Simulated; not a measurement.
# NaHF₂: a line through a two-coordinate scan

One line of a two-coordinate grid on NaHF₂ (R-3m, No. 166; 4 atoms in the cell): lattice constant c is varied, at lattice constant a (and b) = 3.558 Å.

Method: DFT PBE+D3(BJ), scalar-relativistic, plane waves, PAW.

16 further runs of the same task are left out: 16 set aside as unsound or not needed.

## 1. The structure to begin with

The structure is trigonal, space group R-3m (No. 166). The conventional cell has a = 3.477 Å, b = 3.477 Å, c = 13.816 Å, α = 90.00°, β = 90.00°, γ = 120.00°. Na (site symmetry -3m) has 6 F at 2.32 Å as nearest neighbours. H (site symmetry -3m) has 2 F at 1.14 Å as nearest neighbours. Around F (site symmetry 3m) lie 1 H at 1.14 Å.

As a file:

```cif
data_structure
_symmetry_space_group_name_H-M 'R-3m:H'
_symmetry_Int_Tables_number 166
_cell_length_a 3.4773
_cell_length_b 3.4773
_cell_length_c 13.8158
_cell_angle_alpha 90.000
_cell_angle_beta 90.000
_cell_angle_gamma 120.000
_cell_volume 144.68
loop_
_atom_site_label
_atom_site_type_symbol
_atom_site_symmetry_multiplicity
_atom_site_Wyckoff_symbol
_atom_site_fract_x
_atom_site_fract_y
_atom_site_fract_z
_atom_site_occupancy
Na1 Na 3 a 0.00000 0.00000 0.00000 1
H1 H 3 b 0.66667 0.33333 0.83333 1
F1 F 6 c 0.66667 0.33333 0.75058 1
```

This cell was relaxed beforehand with the same method: volume 12.06 Å³/atom, gap on the mesh 6.94 eV.

## 2. What is varied

The energy is mapped over the lattice constants a and c of the conventional cell.

The axes are (1) lattice constant a (and b): 7 values from 3.234 to 3.721 Å; (2) lattice constant c: 7 values from 10.83 to 16.80 Å.

Nothing else is relaxed (fractional coordinates fixed). Energies count from the relaxed crystal. Points are written as (first, second).

## 3. The run at (3.558 Å, 10.83 Å)

input.yaml reads:

```yaml
crystal:
  lattice:
    - [1.77925, 1.0272504665, 3.6105333333]
    - [-1.77925, 1.0272504665, 3.6105333333]
    - [0.0, -2.0545009329, 3.6105333333]
  atoms:
    - { symbol: Na, position: [0.0, 0.0, 0.0] }
    - { symbol: H, position: [0.5, 0.5, 0.5] }
    - { symbol: F, position: [0.4172472278, 0.4172472278, 0.4172472278] }
    - { symbol: F, position: [0.5827527722, 0.5827527722, 0.5827527722] }
basis:
  ecutwfc: 520.0
kpoints:
  mp_grid: { grid: [9, 9, 9] }
hamiltonian:
  xc: pbe
  dispersion: d3bj
scf:
  occupations: { method: gaussian, width: 0.05 }
output:
  forces: true
  stress: true
  eigenvalues: true
```

Launch:

```sh
dft run input.yaml --threads 1 --pin off --max-ram 2048MiB --backend cpu --events-out ev --progress --plain --runs-dir out
```

Log, cut to the lines that bear on the results:

```text
Warning: RAYON_NUM_THREADS=1 ignored (pool sized by the plan → 1); use --threads N
[...]
Pseudopotentials: kind: paw
Pseudopotential: Na, paw, valence charge 9, recommended cutoff 420 eV (normal), Na.paw
Pseudopotential: H, paw, valence charge 1, recommended cutoff 420 eV (normal), H.paw
Pseudopotential: F, paw, valence charge 7, recommended cutoff 420 eV (normal), F.paw
Functional definition: PBE
[...]
Crystal: 4 atoms, lattice volume = 39.595 Å³
Basis set: ecut = 520 eV, 1075 PW (Γ), exchange–correlation on 64×64×64 points (8 copies of the dense FFT grid, shifted against one another)
Bands: 16, of which v1, the nominal top of the filled ones, is band 12 counted from 1 (11 counted from 0)
Symmetry: 12 space group operations
Space group: R-3m (ITA 166), of the structure as read, at distance tolerance 3.4e-5 Å
k-points: 85 of 729
[...]
SCF iter   1: F=—  HF=-3119.461871 eV  |F-HF|=—  |Δ(HF+E_count)|=         —  Δρ=8.88e-3  dr2=2.41e-2  ethr=1.77e-3  ⟨swp⟩=5.8  Hψ=7489  notcnv=0
[...]
SCF iter   6: F=-3119.466035 eV  HF=-3119.466035 eV  |F-HF|=1.92e-8  |Δ(HF+E_count)|=   1.58e-6  Δρ=1.69e-5  dr2=4.82e-8  ethr=4.17e-10  ⟨swp⟩=6.7  Hψ=6560  notcnv=0
[...]
SCF converged after 6 iterations
Free energy (F): -3119.466035 eV
[...]
E sigma→0 (E₀):  -3119.466035 eV
Fermi energy:    3.989777 eV
[...]
--- Forces (eV/Å), atoms counted from 1 ---
  atom   1  Na     0.00000000     0.00000000    -0.00000000
  atom   2  H     -0.00000000    -0.00000000     0.00000000
  atom   3  F      0.00000000    -0.00000000   -16.40423162
  atom   4  F      0.00000000     0.00000000    16.40423162
[...]
--- Stress (GPa, compression-positive) ---
        3.641022       0.000000       0.000000
        0.000000       3.641022       0.000000
       -0.000000       0.000000     131.173093
  P = ⅓ Tr σ = 46.1517 GPa (461.517 kbar)
--- Band table (eV; the first three rows and the last of 85) ---
  k-point 0: bands = ["-46.6591", "-23.5214", "-19.2915", "-18.5397", "-18.5397", "-18.3025", "-6.8673", "-1.5425", "-1.5425", "-0.4402", "-0.4402", "0.9286", "7.0510", "15.9091", "17.9358", "17.9890"]
[...]
```

Wall time 8.3 s (1 thread of Intel Xeon at 2.50GHz (Skylake/Cascade Lake), shared host); peak memory 0.37 GiB.

That is 836 meV/atom from the zero.

## 4. The run at (3.558 Å, 13.82 Å)

input.yaml, as its differences from that of step 3:

```diff
@@ -2,5 +2,5 @@
   lattice:
-    - [1.77925, 1.0272504665, 3.6105333333]
-    - [-1.77925, 1.0272504665, 3.6105333333]
-    - [0.0, -2.0545009329, 3.6105333333]
+    - [1.77925, 1.0272504665, 4.6052678621]
+    - [-1.77925, 1.0272504665, 4.6052678621]
+    - [0.0, -2.0545009329, 4.6052678621]
   atoms:
```

Launch:

```sh
dft run input.yaml --threads 1 --pin off --max-ram 2048MiB --backend cpu --events-out ev --progress --plain --runs-dir out
```

Log, cut to the lines that bear on the results:

```text
Warning: RAYON_NUM_THREADS=1 ignored (pool sized by the plan → 1); use --threads N
[...]
[... 5 set-up lines as earlier in the session ...]
[...]
Crystal: 4 atoms, lattice volume = 50.503 Å³
Basis set: ecut = 520 eV, 1367 PW (Γ), FFT grids on a1−a3, a2−a3, a3, exchange–correlation on 54×54×80 points (8 copies of the dense FFT grid, shifted against one another)
Bands: 16, of which v1, the nominal top of the filled ones, is band 12 counted from 1 (11 counted from 0)
[... 1 set-up line as earlier in the session ...]
Space group: R-3m (ITA 166), of the structure as read, at distance tolerance 3.7e-5 Å
k-points: 85 of 729
[...]
SCF iter   6: F=-3122.801666 eV  HF=-3122.801666 eV  |F-HF|=4.84e-10  |Δ(HF+E_count)|=   4.59e-9  Δρ=9.63e-7  dr2=1.57e-10  ethr=2.73e-11  ⟨swp⟩=2.1  Hψ=4226  notcnv=0
[...]
SCF converged after 6 iterations
Free energy (F): -3122.801666 eV
[...]
E sigma→0 (E₀):  -3122.801666 eV
Fermi energy:    1.361757 eV
[...]
--- Forces (eV/Å), atoms counted from 1 ---
  atom   1  Na     0.00000000     0.00000000    -0.00000000
  atom   2  H     -0.00000000     0.00000000     0.00000000
  atom   3  F      0.00000000    -0.00000000    -0.09717388
  atom   4  F      0.00000000     0.00000000     0.09717388
[...]
--- Stress (GPa, compression-positive) ---
       -1.366215       0.000000       0.000000
        0.000000      -1.366215       0.000000
       -0.000000       0.000000      -0.540901
  P = ⅓ Tr σ = -1.0911 GPa (-10.911 kbar)
--- Band table (eV; the first three rows and the last of 85) ---
  k-point 0: bands = ["-48.7336", "-22.4238", "-21.3903", "-20.6266", "-20.6266", "-20.4257", "-6.8474", "-2.5249", "-2.5249", "-2.2395", "-2.2395", "-2.1636", "4.7520", "11.0281", "12.2441", "15.2782"]
[...]
```

Run time: 9.1 s. Hardware: 1 thread of Intel Xeon at 2.50GHz (Skylake/Cascade Lake), shared host; peak memory 0.38 GiB.

On the map this point reads 2.6 meV/atom.

## 5. Point (3.558 Å, 14.81 Å)

input.yaml, as its differences from that of step 4:

```diff
@@ -2,5 +2,5 @@
   lattice:
-    - [1.77925, 1.0272504665, 4.6052678621]
-    - [-1.77925, 1.0272504665, 4.6052678621]
-    - [0.0, -2.0545009329, 4.6052678621]
+    - [1.77925, 1.0272504665, 4.9368333333]
+    - [-1.77925, 1.0272504665, 4.9368333333]
+    - [0.0, -2.0545009329, 4.9368333333]
   atoms:
```

Launch:

```sh
dft run input.yaml --threads 1 --pin off --max-ram 2048MiB --backend cpu --events-out ev --progress --plain --runs-dir out
```

Log, cut to the lines that bear on the results:

```text
Warning: RAYON_NUM_THREADS=1 ignored (pool sized by the plan → 1); use --threads N
[...]
[... 5 set-up lines as earlier in the session ...]
[...]
Crystal: 4 atoms, lattice volume = 54.139 Å³
Basis set: ecut = 520 eV, 1453 PW (Γ), FFT grids on a1−a3, a2−a3, a3, exchange–correlation on 54×54×80 points (8 copies of the dense FFT grid, shifted against one another)
Bands: 16, of which v1, the nominal top of the filled ones, is band 12 counted from 1 (11 counted from 0)
[... 1 set-up line as earlier in the session ...]
Space group: R-3m (ITA 166), of the structure as read, at distance tolerance 3.8e-5 Å
k-points: 85 of 729
[...]
SCF iter   6: F=-3122.615767 eV  HF=-3122.615767 eV  |F-HF|=1.95e-9  |Δ(HF+E_count)|=   2.90e-8  Δρ=1.53e-6  dr2=4.81e-10  ethr=2.71e-11  ⟨swp⟩=1.4  Hψ=4341  notcnv=0
[...]
SCF converged after 6 iterations
Free energy (F): -3122.615767 eV
[...]
E sigma→0 (E₀):  -3122.615767 eV
Fermi energy:    0.792402 eV
[...]
--- Forces (eV/Å), atoms counted from 1 ---
  atom   1  Na    -0.00000000    -0.00000000    -0.00000000
  atom   2  H     -0.00000000     0.00000000    -0.00000000
  atom   3  F      0.00000000     0.00000000     1.37521568
  atom   4  F     -0.00000000    -0.00000000    -1.37521568
[...]
--- Stress (GPa, compression-positive) ---
       -1.887083       0.000000      -0.000000
        0.000000      -1.887083      -0.000000
       -0.000000      -0.000000     -14.575751
  P = ⅓ Tr σ = -6.1166 GPa (-61.166 kbar)
--- Band table (eV; the first three rows and the last of 85) ---
  k-point 0: bands = ["-49.3286", "-22.3633", "-21.7983", "-21.2259", "-21.2259", "-20.9744", "-6.7432", "-2.7638", "-2.7638", "-2.7490", "-2.5824", "-2.5824", "4.0118", "9.9561", "10.7886", "12.6429"]
[...]
```

It took 11 s on 1 thread of Intel Xeon at 2.50GHz (Skylake/Cascade Lake), shared host; peak memory 0.39 GiB.

On the map this point reads 49 meV/atom.

## 6. Point (3.558 Å, 15.81 Å)

input.yaml, as its differences from that of step 5:

```diff
@@ -2,5 +2,5 @@
   lattice:
-    - [1.77925, 1.0272504665, 4.9368333333]
-    - [-1.77925, 1.0272504665, 4.9368333333]
-    - [0.0, -2.0545009329, 4.9368333333]
+    - [1.77925, 1.0272504665, 5.2684333333]
+    - [-1.77925, 1.0272504665, 5.2684333333]
+    - [0.0, -2.0545009329, 5.2684333333]
   atoms:
```

Launch:

```sh
dft run input.yaml --threads 1 --pin off --max-ram 2048MiB --backend cpu --events-out ev --progress --plain --runs-dir out
```

Log, cut to the lines that bear on the results:

```text
Warning: RAYON_NUM_THREADS=1 ignored (pool sized by the plan → 1); use --threads N
[...]
[... 5 set-up lines as earlier in the session ...]
[...]
Crystal: 4 atoms, lattice volume = 57.776 Å³
Basis set: ecut = 520 eV, 1573 PW (Γ), FFT grids on a1−a3, a2−a3, a3, exchange–correlation on 54×54×90 points (8 copies of the dense FFT grid, shifted against one another)
Bands: 16, of which v1, the nominal top of the filled ones, is band 12 counted from 1 (11 counted from 0)
[... 1 set-up line as earlier in the session ...]
Space group: R-3m (ITA 166), of the structure as read, at distance tolerance 3.9e-5 Å
k-points: 85 of 729
[...]
SCF iter   6: F=-3122.185763 eV  HF=-3122.185763 eV  |F-HF|=6.65e-9  |Δ(HF+E_count)|=   7.24e-8  Δρ=3.25e-6  dr2=2.08e-9  ethr=1.32e-10  ⟨swp⟩=2.0  Hψ=4449  notcnv=0
[...]
SCF converged after 6 iterations
Free energy (F): -3122.185763 eV
[...]
E sigma→0 (E₀):  -3122.185763 eV
Fermi energy:    0.261326 eV
[...]
--- Forces (eV/Å), atoms counted from 1 ---
  atom   1  Na    -0.00000000    -0.00000000     0.00000000
  atom   2  H      0.00000000     0.00000000     0.00000000
  atom   3  F      0.00000000     0.00000000     2.05893259
  atom   4  F     -0.00000000    -0.00000000    -2.05893259
[...]
--- Stress (GPa, compression-positive) ---
       -2.115575       0.000000      -0.000000
        0.000000      -2.115575      -0.000000
       -0.000000      -0.000000     -22.450493
  P = ⅓ Tr σ = -8.8939 GPa (-88.939 kbar)
--- Band table (eV; the first three rows and the last of 85) ---
  k-point 0: bands = ["-49.8895", "-22.3576", "-22.1529", "-21.7911", "-21.7911", "-21.4448", "-6.6245", "-3.1990", "-2.9586", "-2.9586", "-2.8436", "-2.8436", "3.2516", "9.0542", "9.1553", "11.0444"]
[...]
```

Wall time 9.4 s (1 thread of Intel Xeon at 2.50GHz (Skylake/Cascade Lake), shared host); peak memory 0.4 GiB.

That is 157 meV/atom from the zero.

## 7. Changed: spin_polarized true

input.yaml, as its differences from that of step 6:

```diff
@@ -21,3 +21,5 @@
   forces: true
+  eigenvalues: true
   stress: true
-  eigenvalues: true
+magnetization:
+  spin_polarized: true
```

Launch:

```sh
dft run input.yaml --threads 1 --pin off --max-ram 2048MiB --backend cpu --events-out ev --progress --plain --runs-dir out
```

Log, cut to the lines that bear on the results:

```text
Warning: RAYON_NUM_THREADS=1 ignored (pool sized by the plan → 1); use --threads N
[...]
[... 5 set-up lines as earlier in the session ...]
[...]
Crystal: 4 atoms, lattice volume = 57.776 Å³
Basis set: ecut = 520 eV, 1573 PW (Γ), FFT grids on a1−a3, a2−a3, a3, exchange–correlation on 54×54×90 points (8 copies of the dense FFT grid, shifted against one another)
Bands: 16, of which v1, the nominal top of the filled ones, is band 12 counted from 1 (11 counted from 0)
[... 2 set-up lines as earlier in the session ...]
k-points: 85 of 729
[...]
Spin contamination: 0.0000 ħ² per cell (⟨S²⟩ above its minimum at these occupations)
Per-site moments (μB) at R_I (Å): [(0.0, 1.0087294318261062), (0.0, 0.5395221110583083), (0.0, 0.5395221110583086), (0.0, 0.5395221110583083)]
Free energy (F): -3122.185763 eV
[...]
E sigma→0 (E₀):  -3122.185763 eV
Fermi energy:    0.261361 eV
[...]
--- Forces (eV/Å), atoms counted from 1 ---
  atom   1  Na    -0.00000000     0.00000000     0.00000000
  atom   2  H      0.00000000     0.00000000    -0.00000000
  atom   3  F      0.00000000     0.00000000     2.05892202
  atom   4  F     -0.00000000    -0.00000000    -2.05892202
[...]
--- Stress (GPa, compression-positive) ---
       -2.115592       0.000000      -0.000000
        0.000000      -2.115592      -0.000000
       -0.000000      -0.000000     -22.450318
  P = ⅓ Tr σ = -8.8938 GPa (-88.938 kbar)
--- Band table (eV; the first three rows and the last of 170) ---
  k-point 0 ↑: bands = ["-49.8895", "-22.3576", "-22.1528", "-21.7911", "-21.7911", "-21.4448", "-6.6245", "-3.1989", "-2.9586", "-2.9586", "-2.8435", "-2.8435", "3.2517", "9.0543", "9.1554", "11.0444"]
[...]
```

Run time: 16 s. Hardware: 1 thread of Intel Xeon at 2.50GHz (Skylake/Cascade Lake), shared host; peak memory 0.44 GiB.

```csv
run,ending,energy change,pressure (GPa),gap (eV),force (eV/Å),cycles,time
step 6,converged,0,-8.9,5.98,2.06,6,9.4 s
variant,converged,0.0 meV/atom,-8.9,5.98,2.06,10,16 s
```

With the changed spin polarisation the energy stays within 0.5 meV/atom: no moment was seeded, so none could form, and both runs end non-magnetic.

## 8. The run at (3.558 Å, 16.80 Å)

input.yaml, as its differences from that of step 6:

```diff
@@ -2,5 +2,5 @@
   lattice:
-    - [1.77925, 1.0272504665, 5.2684333333]
-    - [-1.77925, 1.0272504665, 5.2684333333]
-    - [0.0, -2.0545009329, 5.2684333333]
+    - [1.77925, 1.0272504665, 5.6]
+    - [-1.77925, 1.0272504665, 5.6]
+    - [0.0, -2.0545009329, 5.6]
   atoms:
```

Launch:

```sh
dft run input.yaml --threads 1 --pin off --max-ram 2048MiB --backend cpu --events-out ev --progress --plain --runs-dir out
```

Log, cut to the lines that bear on the results:

```text
Warning: RAYON_NUM_THREADS=1 ignored (pool sized by the plan → 1); use --threads N
[...]
[... 5 set-up lines as earlier in the session ...]
[...]
Crystal: 4 atoms, lattice volume = 61.412 Å³
Basis set: ecut = 520 eV, 1671 PW (Γ), FFT grids on a1−a3, a2−a3, a3, exchange–correlation on 54×54×90 points (8 copies of the dense FFT grid, shifted against one another)
Bands: 16, of which v1, the nominal top of the filled ones, is band 12 counted from 1 (11 counted from 0)
[... 2 set-up lines as earlier in the session ...]
k-points: 85 of 729
[...]
SCF iter   6: F=-3121.628771 eV  HF=-3121.628770 eV  |F-HF|=3.85e-8  |Δ(HF+E_count)|=   7.09e-7  Δρ=5.56e-6  dr2=7.53e-9  ethr=4.17e-10  ⟨swp⟩=5.1  Hψ=5459  notcnv=0
[...]
SCF converged after 6 iterations
Free energy (F): -3121.628771 eV
[...]
E sigma→0 (E₀):  -3121.628771 eV
Fermi energy:    -0.238989 eV
[...]
--- Forces (eV/Å), atoms counted from 1 ---
  atom   1  Na    -0.00000000     0.00000000    -0.00000000
  atom   2  H     -0.00000000     0.00000000     0.00000000
  atom   3  F      0.00000000     0.00000000     2.25548906
  atom   4  F     -0.00000000    -0.00000000    -2.25548906
[...]
--- Stress (GPa, compression-positive) ---
       -2.173581       0.000000       0.000000
        0.000000      -2.173581      -0.000000
       -0.000000      -0.000000     -26.456101
  P = ⅓ Tr σ = -10.2678 GPa (-102.678 kbar)
--- Band table (eV; the first three rows and the last of 85) ---
  k-point 0: bands = ["-50.4221", "-22.5133", "-22.3782", "-22.3281", "-22.3281", "-21.8092", "-6.5005", "-3.5440", "-3.1132", "-3.1132", "-3.0405", "-3.0405", "2.4779", "7.5373", "8.2839", "10.0985"]
[...]
```

Wall time 11 s (1 thread of Intel Xeon at 2.50GHz (Skylake/Cascade Lake), shared host); peak memory 0.4 GiB.

That is 296 meV/atom from the zero.

## 9. What came out

| lattice constant c (Å) | step | energy (meV/atom) | slope (meV/atom per Å) | pressure (GPa) | band gap on the k-mesh (eV) | largest force on an atom (eV/Å) |
| --- | --- | --- | --- | --- | --- | --- |
| 10.83 | 3 | 836 | −748 | 46.2 | 6.12 | 16.4 |
| 11.83 | – | 299 | −364 | 22.0 | 6.63 | 7.8 |
| 12.82 | – | 62 | −134 | 7.5 | 6.87 | 2.9 |
| 13.82 | 4 | 2.6 | 3 | −1.1 | 6.78 | 0.1 |
| 14.81 | 5 | 49 | 83 | −6.1 | 6.44 | 1.4 |
| 15.81 | 6 | 157 | 128 | −8.9 | 5.98 | 2.1 |
| 16.80 | 8 | 296 | 151 | −10.3 | 5.43 | 2.3 |

Energies count from the relaxed crystal. Rows without a step come from runs not printed here or follow by symmetry. Slopes come from the forces (and the stress, where the cell changes), not from differences of energies.

```csv
run,outcome
"step 7, run with spin_polarized true (against step 6)",0.0 meV/atom
```

What this shows: The lowest point of the line is at 13.82 Å, 2.6 meV/atom from the zero. Energies and slopes round the minimum, fitted together, put the minimum at 13.786 Å, with a curvature of about 110 meV/atom per Å². The well is lopsided: two grid steps out, the energy rises by 297 meV/atom towards smaller values and 154 meV/atom towards larger ones. The highest point computed, at 10.83 Å, lies 834 meV/atom above the lowest. This is one cut through a surface in two coordinates; the map's lowest point lies off it. A rigid map gives upper bounds: relaxing the other coordinates can only lower a point. 

These are semilocal Kohn-Sham gaps, which aren't the measured quantity. Such gaps usually fall short of the measured ones.
